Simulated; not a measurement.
# ZrGe+ (doublet): geometry optimisation

Where does this start of ZrGe+ (doublet) end when it is relaxed?

Computed with an electronic-structure code, Gaussian basis. Level: UKS PBE0/def2-TZVP.

## Step 1: Where the work starts

2 atoms, charge 1, spin multiplicity 2.

Atoms are counted from 1 here; the program's logs count them from 0.

Bond lengths: Zr1–Ge2 2.650 Å.

The start is set by covalent radii. Sticks and bond lists go by distance. No spin-orbit coupling is included. Elements past krypton take def2 core potentials.  

## Step 2: The run

File in.yaml:

```yaml
crystal:
  periodic: [false, false, false]
  atoms:
    - {symbol: Zr, position_ang: [0.000000, 0.000000, 0.000000]}
    - {symbol: Ge, position_ang: [0.000000, 0.000000, 2.650000]}
basis:
  gaussian: {orbitals: def2-TZVP}
total_charge: 1
magnetization: {spin_polarized: true, initial_magnetization: 1}
hamiltonian: {xc: pbe0}
relax: {f_tol: 0.004, max_steps: 80}
```

The run is started by

```console
dft run in.yaml --threads 1 --pin off --events-out ev --progress --plain --max-ram 2176MiB
```

Log (excerpt; [...] marks lines left out):

```text
Functional definition: PBE0
  name "PBE0"
  cite "Adamo & Barone, J. Chem. Phys. 110, 6158 (1999) doi:10.1063/1.478522"
  cite "Perdew, Burke & Ernzerhof, Phys. Rev. Lett. 77, 3865 (1996) doi:10.1103/PhysRevLett.77.3865"
  parent pbe
[...]
707 factors; integrals over basis functions are off by at most 1.8e-4 eV
[...]
mean field -57780.26945933 eV, -2123.3857377572 hartree, gradient 4.5e-7 eV, S^2 1.665574; 16 other end points of the search recorded, 0 dependent functions left out
[...]
reference -57780.26948456 eV, -2123.3857386843 hartree; 22, 21 occupied and 66, 67 virtual orbitals, 707 factors
relax step   1: F+E_penalty+E_count = -57780.26945933 eV  Δ(F+E_penalty+E_count) = +0.000e0 eV  max|allowed force component| = 4.194e-1 eV/Å  Δτ_max = 0.0000 Å  (1226 SCF iters, accepted)
[...]
relax step   6: F+E_penalty+E_count = -57780.38321022 eV  Δ(F+E_penalty+E_count) = -4.203e-3 eV  max|allowed force component| = 7.856e-2 eV/Å  Δτ_max = 0.0126 Å  (100 SCF iters, accepted)
[...]
relax step   7: F+E_penalty+E_count = -57780.38356595 eV  Δ(F+E_penalty+E_count) = -3.557e-4 eV  max|allowed force component| = 3.218e-3 eV/Å  Δτ_max = 0.0046 Å  (92 SCF iters, accepted)
707 factors; integrals over basis functions are off by at most 5.4e-4 eV
[...]
mean field -57780.38356595 eV, -2123.3899310979 hartree, gradient 1.2e-5 eV, S^2 1.197643; 12 other end points of the search recorded, 0 dependent functions left out
[...]
reference -57780.38359082 eV, -2123.3899320119 hartree; 22, 21 occupied and 66, 67 virtual orbitals, 707 factors
Total energy: -57780.38359082 eV, -2123.3899320119 hartree
Atom 0 at     0.000000    -0.000000     0.149029 Å, force     0.000001    -0.000000    -0.003218 eV/Å
Atom 1 at    -0.000000     0.000000     2.500971 Å, force    -0.000001     0.000000     0.003218 eV/Å
Dipole moment:     0.025431    -0.001563    -1.109289 e Å
```

Wall time 1.9 min (1 thread of Intel Xeon 6975P-C, shared host); peak memory 0.27 GiB.

The steps of the relaxation: (the energy doesn't fall at every step)

```csv
step,energy from step 1 (eV),largest force component (eV/Å)
1,0.0000,0.4194
2,-0.0186,0.2041
3,-0.0321,0.5772
4,-0.1095,0.2420
5,-0.0928,0.7767
6,-0.1138,0.0786
7,-0.1141,0.0032
```

The bond:

```csv
bond,before (Å),after (Å),change (Å)
Zr1–Ge2,2.650,2.352,-0.298
```

Mulliken charges at the end point, from the report:

```csv
atom,value (e)
Zr1,0.87
Ge2,0.13
```

At the end: Bond lengths: Zr1–Ge2 2.352 Å.

## Step 3: What came out

```
                  quantity           value
                     steps               7
             energy gained        0.114 eV
shift from the start (rms)         0.149 Å
              total energy  -57780.3836 eV
                      ⟨S²⟩           1.198
```

**Reading.** The bonds of the start are those of the end. Zr1–Ge2 went from 2.650 to 2.352 Å. The determinant is spin-contaminated (excess 0.45). No vibrations were run, so this is a stationary point, not a proven minimum, and this spin need not be the ground state's.
